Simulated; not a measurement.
# TaAl6Cl3: one candidate of a structure search, part 3 of 4

Where does this trial cell of TaAl6Cl3 go when cell and atoms are let free?

DFT PBE, scalar-relativistic, plane waves, PAW.

### 5 Final relaxation

The end of the coarse run is made exact in the group found at a tolerance of 0.06 Å and reduced to its primitive cell.

The input, input.yaml:

```yaml
crystal:
  lattice:
    - [0.0, 5.2794563698, 5.2794563698]
    - [5.2794563698, 0.0, 5.2794563698]
    - [5.2794563698, 5.2794563698, 0.0]
  atoms:
    - { symbol: Ta, position: [0.0, 0.0, 0.0] }
    - { symbol: Al, position: [0.2322223154, 0.2322223154, 0.7677776846] }
    - { symbol: Al, position: [0.2322223154, 0.7677776846, 0.7677776846] }
    - { symbol: Al, position: [0.7677776846, 0.7677776846, 0.2322223154] }
    - { symbol: Al, position: [0.2322223154, 0.7677776846, 0.2322223154] }
    - { symbol: Al, position: [0.7677776846, 0.2322223154, 0.7677776846] }
    - { symbol: Al, position: [0.7677776846, 0.2322223154, 0.2322223154] }
    - { symbol: Cl, position: [0.25, 0.25, 0.25] }
    - { symbol: Cl, position: [0.75, 0.75, 0.75] }
    - { symbol: Cl, position: [0.5, 0.5, 0.5] }
basis:
  ecutwfc: 420
kpoints:
  mp_grid: { grid: [6, 6, 6] }
hamiltonian:
  xc: pbe
scf:
  occupations: { method: gaussian, width: 0.01 }
output:
  forces: true
  stress: true
  eigenvalues: true
relax:
  adjacent_minimum: "off"
  f_tol: 0.01
  max_steps: 80
  cell: { stress_tol: 0.05 }
```

Started as:

```sh
$ dft run input.yaml --threads 1 --pin off --max-ram 2048MiB --backend cpu --events-out ev --progress --plain --runs-dir out
```

Output:

```text
Warning: RAYON_NUM_THREADS=1 ignored (pool sized by the plan → 1); use --threads N
Engine: dft, aarch64-unknown-linux-gnu
Pseudopotentials: kind: paw
Pseudopotential: Ta, paw, valence charge 13, recommended cutoff 420 eV (normal), Ta.paw
Pseudopotential: Al, paw, valence charge 3, recommended cutoff 420 eV (normal), Al.paw
Pseudopotential: Cl, paw, valence charge 7, recommended cutoff 420 eV (normal), Cl.paw
Functional definition: PBE
  parameter kappa = 0.804
  parameter beta = 0.06672455060314922
  exchange = pbe_x(kappa = kappa, mu = beta*pi^2/3)
  correlation = pbe_c(beta = beta)
Crystal: 10 atoms, lattice volume = 294.305 Å³
Basis set: ecut = 420 eV, 5769 PW (Γ), exchange–correlation on 100×100×100 points (8 copies of the dense FFT grid, shifted against one another)
Bands: 36, of which v1, the nominal top of the filled ones, is band 26 counted from 1 (25 counted from 0)
Symmetry: 48 space group operations
Space group: Fm-3m (ITA 225), of the structure as read, at distance tolerance 6.7e-5 Å
k-points: 16 of 216
Non-local potential: Ta, projectors of the file, l = 0: 3, l = 1: 2, l = 2: 2, l = 3: 1
Non-local potential: Al, projectors of the file, l = 0: 2, l = 1: 2, l = 2: 1
Non-local potential: Cl, projectors of the file, l = 0: 2, l = 1: 2, l = 2: 2
PAW form: soft (Blöchl's): semilocal exchange-correlation on the pseudo side does not see the compensation charge
PAW one-centre angular grid: Ta, 590 points (default); XC on 64 Gauss nodes
PAW one-centre angular grid: Al, 110 points (default); XC on 64 Gauss nodes
PAW one-centre angular grid: Cl, 110 points (default); XC on 64 Gauss nodes
Initial density: superposition of atomic densities (neutral atoms: chi_scale 0, normalization atom), corrected by the library's trained network
Initial wavefunctions: pseudopotential atomic-orbital guess
Functional: x = pbe(κ = 0.804, μ = 0.2195149727645171), c = pbe(β = 0.06672455060314922)
SCF iter   1: F=—  HF=-16389.991167 eV  |F-HF|=—  |Δ(HF+E_count)|=         —  Δρ=5.37e-3  dr2=4.08e-1  ethr=1.77e-3  ⟨swp⟩=6.3  Hψ=2594  notcnv=0  defer=1
preconditioner: auto → Resta (q_TF=auto, 2.044 Å⁻¹)  ε∞=6.6  [insulator: Δε(μ)=0.134 eV  Ē_g=5.922 eV  σ=0.010 eV  W_gap=1.00  n_scr=50 (ndim 8)  ℏωp=14.0 eV  f_vac=0.000  D(μ)=0.00/eV (n_scr^D=0)  ε∞_Penn≈6.6]
SCF iter   2: F=—  HF=-16389.942201 eV  |F-HF|=—  |Δ(HF+E_count)|=   4.90e-2  Δρ=2.19e-3  dr2=5.02e-2  ethr=7.84e-4  ⟨swp⟩=1.0  Hψ=704  notcnv=0  defer=6
SCF iter   3: F=—  HF=-16389.937423 eV  |F-HF|=—  |Δ(HF+E_count)|=   4.78e-3  Δρ=7.12e-4  dr2=2.20e-3  ethr=9.65e-5  ⟨swp⟩=2.6  Hψ=782  notcnv=0  defer=36
SCF iter   4: F=—  HF=-16389.938034 eV  |F-HF|=—  |Δ(HF+E_count)|=   6.11e-4  Δρ=1.39e-4  dr2=1.48e-4  ethr=4.23e-6  ⟨swp⟩=2.4  Hψ=927  notcnv=0  defer=36
SCF iter   5: F=—  HF=-16389.938096 eV  |F-HF|=—  |Δ(HF+E_count)|=   6.23e-5  Δρ=4.30e-5  dr2=8.27e-6  ethr=2.85e-7  ⟨swp⟩=2.0  Hψ=786  notcnv=0  defer=36
SCF iter   6: F=—  HF=-16389.938080 eV  |F-HF|=—  |Δ(HF+E_count)|=   1.60e-5  Δρ=9.26e-6  dr2=4.44e-7  ethr=1.59e-8  ⟨swp⟩=2.0  Hψ=791  notcnv=0  defer=36
SCF iter   7: F=-16389.938080 eV  HF=-16389.938080 eV  |F-HF|=1.44e-8  |Δ(HF+E_count)|=   3.03e-7  Δρ=1.83e-6  dr2=1.68e-8  ethr=1.92e-10  ⟨swp⟩=10.6  Hψ=2535  notcnv=0
SCF 1 converged in 7 iterations: F = -16389.938080 eV  dr2 = 1.68e-8
relax step   1: F+E_penalty+E_count = -16389.93808050 eV  Δ(F+E_penalty+E_count) = +0.000e0 eV  max|allowed force component| = 1.001e-2 eV/Å  Δτ_max = 0.0000 Å  P = +0.034 GPa  Ω = 294.305 Å³  (7 SCF iters, dr2 threshold 1.00e-7 eV, accepted)
Crystal: 10 atoms, lattice volume = 294.452 Å³
Initial density: handed on by an earlier stage of this run
Initial wavefunctions: those handed on with the density
iter 1 solved again at ethr=1.37e-6 eV; its pass at ethr=3.10e-3 eV (dr2=7.13e-4 eV) is discarded
SCF iter   1: F=—  HF=-16389.938201 eV  |F-HF|=—  |Δ(HF+E_count)|=         —  Δρ=2.22e-4  dr2=7.17e-4  ethr=1.37e-6  ⟨swp⟩=1.9  Hψ=1953  notcnv=0
preconditioner: auto → Resta (q_TF=auto, 2.044 Å⁻¹)  ε∞=6.6  [insulator: Δε(μ)=0.102 eV  Ē_g=5.923 eV  σ=0.010 eV  W_gap=1.00  n_scr=50 (ndim 8)  ℏωp=14.0 eV  f_vac=0.000  D(μ)=0.00/eV (n_scr^D=0)  ε∞_Penn≈6.6]
SCF iter   2: F=—  HF=-16389.938129 eV  |F-HF|=—  |Δ(HF+E_count)|=   7.27e-5  Δρ=6.11e-5  dr2=5.22e-5  ethr=1.37e-6  ⟨swp⟩=1.9  Hψ=600  notcnv=0
SCF iter   3: F=—  HF=-16389.938156 eV  |F-HF|=—  |Δ(HF+E_count)|=   2.75e-5  Δρ=1.39e-5  dr2=8.43e-7  ethr=1.00e-7  ⟨swp⟩=2.0  Hψ=631  notcnv=0
SCF iter   4: F=—  HF=-16389.938103 eV  |F-HF|=—  |Δ(HF+E_count)|=   5.36e-5  Δρ=2.34e-6  dr2=5.14e-8  ethr=1.62e-9  ⟨swp⟩=2.0  Hψ=792  notcnv=0
iter 5 did not close the SCF: its close was put off for the readings that it lacked (scf_convergence_deferred on its scf_iter line)
SCF iter   5: F=-16389.938103 eV  HF=-16389.938103 eV  |F-HF|=5.46e-10  |Δ(HF+E_count)|=   5.87e-9  Δρ=8.35e-7  dr2=3.88e-9  ethr=9.88e-11  ⟨swp⟩=2.3  Hψ=909  notcnv=0
SCF iter   6: F=-16389.938103 eV  HF=-16389.938103 eV  |F-HF|=6.91e-11  |Δ(HF+E_count)|=  8.80e-10  Δρ=1.41e-7  dr2=1.02e-10  ethr=7.46e-12  ⟨swp⟩=3.2  Hψ=2025  notcnv=0
SCF 2 converged in 6 iterations: F = -16389.938103 eV  dr2 = 1.02e-10
relax step   2: F+E_penalty+E_count = -16389.93810258 eV  Δ(F+E_penalty+E_count) = -2.209e-5 eV  max|allowed force component| = 2.562e-3 eV/Å  Δτ_max = 0.0009 Å  P = +0.004 GPa  Ω = 294.452 Å³  energy of the carried Pulay correction = -1.452e-5 eV  (6 SCF iters, dr2 threshold 6.26e-9 eV, accepted)
Initial wavefunctions: pseudopotential atomic-orbital guess (no wavefunctions were taken with the density)
iter 1 solved again at ethr=5.50e-7 eV; its pass at ethr=3.10e-3 eV (dr2=2.86e-4 eV) is discarded
SCF iter   1: F=—  HF=-16389.938145 eV  |F-HF|=—  |Δ(HF+E_count)|=         —  Δρ=1.03e-6  dr2=2.76e-9  ethr=5.50e-7  ⟨swp⟩=3.2  Hψ=4138  notcnv=0
eigensolver tolerance schedule: the retry pair's looser diagonalisation over-reported the residual by 103624.06 of it (diagonalisation noise at an unbounded share of the residual, at the tolerance the schedule requests for it); recorded, not acted on — ethr = c·dr2/N_el stays at c = 1.0e-1
SCF iter   2: F=—  HF=-16389.938127 eV  |F-HF|=—  |Δ(HF+E_count)|=   1.75e-5  Δρ=5.05e-7  dr2=7.98e-10  ethr=5.31e-12  ⟨swp⟩=3.9  Hψ=1514  notcnv=0
SCF iter   3: F=—  HF=-16389.938127 eV  |F-HF|=—  |Δ(HF+E_count)|=  5.82e-11  Δρ=3.55e-7  dr2=3.47e-10  ethr=1.54e-12  ⟨swp⟩=1.0  Hψ=576  notcnv=0
iter 4 did not close the SCF: its close was put off for the readings that it lacked (scf_convergence_deferred on its scf_iter line)
SCF iter   4: F=-16389.938127 eV  HF=-16389.938127 eV  |F-HF|=3.64e-12  |Δ(HF+E_count)|=  1.71e-10  Δρ=4.59e-8  dr2=7.62e-12  ethr=1.00e-12  ⟨swp⟩=2.0  Hψ=973  notcnv=0
iter 5 did not close the SCF: its close was put off for the readings that it lacked (scf_convergence_deferred on its scf_iter line)
SCF iter   5: F=-16389.938127 eV  HF=-16389.938127 eV  |F-HF|=3.64e-12  |Δ(HF+E_count)|=  1.09e-11  Δρ=3.98e-8  dr2=6.81e-12  ethr=1.00e-12  ⟨swp⟩=1.0  Hψ=576  notcnv=0
iter 6 did not close the SCF: its close was put off for the readings that it lacked (scf_convergence_deferred on its scf_iter line)
SCF iter   6: F=-16389.938127 eV  HF=-16389.938127 eV  |F-HF|=7.28e-12  |Δ(HF+E_count)|=  1.46e-11  Δρ=2.70e-8  dr2=2.59e-12  ethr=1.00e-12  ⟨swp⟩=1.0  Hψ=576  notcnv=0
iter 7 did not close the SCF: its close was put off for the readings that it lacked (scf_convergence_deferred on its scf_iter line)
SCF iter   7: F=-16389.938127 eV  HF=-16389.938127 eV  |F-HF|=3.64e-12  |Δ(HF+E_count)|=  7.28e-12  Δρ=1.49e-8  dr2=7.81e-13  ethr=1.00e-12  ⟨swp⟩=1.0  Hψ=576  notcnv=0
SCF iter   8: F=-16389.938127 eV  HF=-16389.938127 eV  |F-HF|=7.28e-12  |Δ(HF+E_count)|=  7.28e-12  Δρ=6.30e-9  dr2=1.34e-13  ethr=1.00e-12  ⟨swp⟩=2.0  Hψ=1417  notcnv=0
SCF 3 converged in 8 iterations: F = -16389.938127 eV  dr2 = 1.34e-13
relax step   3: F+E_penalty+E_count = -16389.93812708 eV  Δ(F+E_penalty+E_count) = -2.449e-5 eV  max|allowed force component| = 2.564e-3 eV/Å  Δτ_max = 0.0000 Å  P = +0.004 GPa  Ω = 294.452 Å³  stress off target by 3.80e-3 GPa  SCF on the basis re-selected at this cell (its energy is not comparable with the rows above)  (8 SCF iters)
basis re-selected at this cell: Δ(F+E_penalty+E_count) = -2.449e-5 eV, ΔP = +0.000 GPa vs the last step (what re-selecting the basis moved, of the pressure what is left beyond the Pulay correction that the steps carried, after the strain that the cell walked since its last selection, with what the two solves' SCF thresholds leave and, on support functions, any second-order correction that the steps lacked; it is no measure of the basis error at this ecutwfc). This SCF's stress stands 3.80e-3 GPa from its target on what of the cell is left free (relax.cell.stress_tol is 5.00e-2 GPa) and its largest allowed force component is 2.56e-3 eV/Å (relax.f_tol is 1.00e-2 eV/Å): within both
SCF converged after 8 iterations
Free energy (F): -16389.938127 eV
Harris-Foulkes:  -16389.938127 eV  (|F-HF|=7.28e-12)
Internal energy: -16389.938127 eV  (E = F + TS)
E sigma→0 (E₀):  -16389.938127 eV
Fermi energy:    3.539806 eV
--- Per-component energies (eV) ---
  E_band       = -364.451931
  E_kinetic    = 956.548933
  E_local      = -2518.920965  (includes V_loc(G=0)·N_el)
  E_nonlocal   = 172.995076
  E_hartree    = 935.729420
  E_xc         = -761.679790
  E_vxc        = -721.117866  (∫ρ·V_xc dr)
  E_paw        = -13177.547596  (= ΣΔE_a)
  E_vpaw       = -125.416374  (= ΣTr[D̂ρ^β])
  E_aug_tail   = 0.000426  (compensation charges beyond the density's cutoff)
  E_ewald      = -1997.063631
  E_smearing   = -0.000000  (= −TS)
  E_closure    = 0.000000  (closes the sum)
  Σ components = -16389.938127   (vs F -16389.938127, Δ=0.00e0)
--- Forces (eV/Å), atoms counted from 1 ---
  atom   1  Ta    -0.00000000     0.00000000    -0.00000000
  atom   2  Al     0.00000000     0.00000000    -0.00256399
  atom   3  Al     0.00256399    -0.00000000    -0.00000000
  atom   4  Al    -0.00000000    -0.00000000     0.00256399
  atom   5  Al     0.00000000    -0.00256399     0.00000000
  atom   6  Al    -0.00000000     0.00256399    -0.00000000
  atom   7  Al    -0.00256399     0.00000000     0.00000000
  atom   8  Cl    -0.00000000    -0.00000000    -0.00000000
  atom   9  Cl     0.00000000     0.00000000     0.00000000
  atom  10  Cl     0.00000000    -0.00000000    -0.00000000
  max |Σ_I F_I| component: 7.95e-18 eV/Å
--- Stress (GPa, compression-positive) ---
        0.003805       0.000000       0.000000
        0.000000       0.003805      -0.000000
        0.000000      -0.000000       0.003805
  P = ⅓ Tr σ = 0.0038 GPa (0.038 kbar)
--- Band table (eV; the first three rows and the last of 16) ---
  k-point 0: bands = ["-62.9282", "-29.6668", "-29.6668", "-29.6668", "-14.2831", "-10.4971", "-10.4650", "-3.3303", "-3.3303", "-3.3303", "-2.8731", "-0.0174", "-0.0174", "0.3310", "0.3310", "0.3310", "0.3558", "0.3558", "0.3558", "1.2154", "1.2154", "1.2154", "2.0801", "2.9835", "2.9835", "2.9835", "3.8369", "3.8369", "5.0289", "5.0289", "5.0289", "5.8372", "5.8372", "5.8372", "6.6180", "6.6180"]
  k-point 1: bands = ["-62.9282", "-29.6668", "-29.6668", "-29.6668", "-14.2829", "-10.4949", "-10.4670", "-3.4449", "-3.3344", "-3.3344", "-2.7016", "-0.1365", "-0.1365", "-0.1360", "0.2664", "0.2664", "0.5942", "0.5942", "0.7398", "1.0494", "1.2310", "1.2310", "2.6651", "2.8543", "2.9590", "2.9590", "3.9539", "3.9539", "4.6604", "4.9803", "4.9803", "5.5287", "5.5287", "5.8071", "6.7064", "6.7480"]
  k-point 2: bands = ["-62.9282", "-29.6668", "-29.6668", "-29.6668", "-14.2826", "-10.4886", "-10.4724", "-3.5953", "-3.3424", "-3.3424", "-2.3737", "-0.7489", "-0.2995", "-0.2995", "0.2997", "0.2997", "0.8396", "0.8396", "1.0956", "1.2299", "1.2660", "1.2660", "2.5277", "2.8983", "2.8983", "3.4882", "4.1058", "4.2633", "4.2633", "4.8190", "4.8190", "5.1124", "5.1124", "5.6985", "6.9145", "6.9145"]
  k-point 15: bands = ["-62.9282", "-29.6668", "-29.6668", "-29.6668", "-14.2822", "-10.4829", "-10.4773", "-3.4868", "-3.3837", "-3.3802", "-2.5726", "-1.0118", "-0.1115", "-0.0397", "0.1043", "0.2779", "1.0136", "1.1279", "1.1539", "1.2153", "1.4850", "1.7865", "2.3476", "2.6823", "2.7960", "3.1559", "3.6588", "4.1962", "4.7578", "4.7903", "4.7951", "5.4105", "5.5519", "5.6757", "6.0639", "6.2084"]
--- Relaxed structure (2 steps of the walk, 2 accepted, 1 SCFs on fresh bases) ---
  F+E_penalty+E_count = -16389.93812708 eV   max|allowed force component| = 2.564e-3 eV/Å   (the final SCF, on the basis selected at the relaxed cell)
  cell:  # Å, volume = 294.4522 Å³
    - [-7.762480831364375e-35, 5.280336528037886, 5.280336528037886]
    - [5.280336528037886, -3.3438378965877305e-35, 5.280336528037886]
    - [5.280336528037886, 5.280336528037886, -9.514014967672234e-35]
  atoms:
    - { symbol: Ta, position: [-1.0268123236015827e-21, 1.0268123236015812e-21, -1.0268123236015872e-21] }
    - { symbol: Al, position: [0.23230431670060314, 0.23230431670060314, 0.7676956832993967] }
    - { symbol: Al, position: [0.23230431670060303, 0.7676956832993969, 0.7676956832993969] }
    - { symbol: Al, position: [0.7676956832993969, 0.7676956832993969, 0.23230431670060303] }
    - { symbol: Al, position: [0.23230431670060314, 0.7676956832993967, 0.2323043167006032] }
    - { symbol: Al, position: [0.7676956832993969, 0.23230431670060303, 0.7676956832993969] }
    - { symbol: Al, position: [0.7676956832993967, 0.23230431670060314, 0.2323043167006032] }
    - { symbol: Cl, position: [0.24999999999999997, 0.24999999999999997, 0.24999999999999997] }
    - { symbol: Cl, position: [0.7499999999999999, 0.7499999999999999, 0.7499999999999999] }
    - { symbol: Cl, position: [0.49999999999999994, 0.49999999999999994, 0.49999999999999994] }
```

Wall time 58 s (1 thread of Arm Neoverse N1, shared host); peak memory 0.56 GiB.

The steps of the relaxation:

```
step  energy from step 1 (eV/cell)  largest force component (eV/Å)  pressure (GPa)  volume (Å³)
   1                        0.0000                          0.0100            0.03       294.30
   2                        0.0000                          0.0026            0.00       294.45
   3                        0.0000                          0.0026            0.00       294.45
```

Step 1 is the start. Step 3 repeats the geometry before it on a plane-wave basis chosen anew for that cell, so its energy need not be comparable with the rows above.

Lengths and angles in the start's conventional setting:

|  | before | after | change |
| --- | --- | --- | --- |
| a (Å) | 10.559 | 10.561 | 0.0 % |
| b (Å) | 10.559 | 10.561 | 0.0 % |
| c (Å) | 10.559 | 10.561 | 0.0 % |
| volume (Å³/atom) | 29.43 | 29.45 | +0.1 % |
| shortest distance (Å) | 2.452 | 2.453 | +0.1 % |
| space group (0.01 Å) | Fm-3m | Fm-3m | same |

The run keeps the 48 symmetry operations of the start, so it could not have lowered the symmetry.

(Part 3 of 4 ends here.)
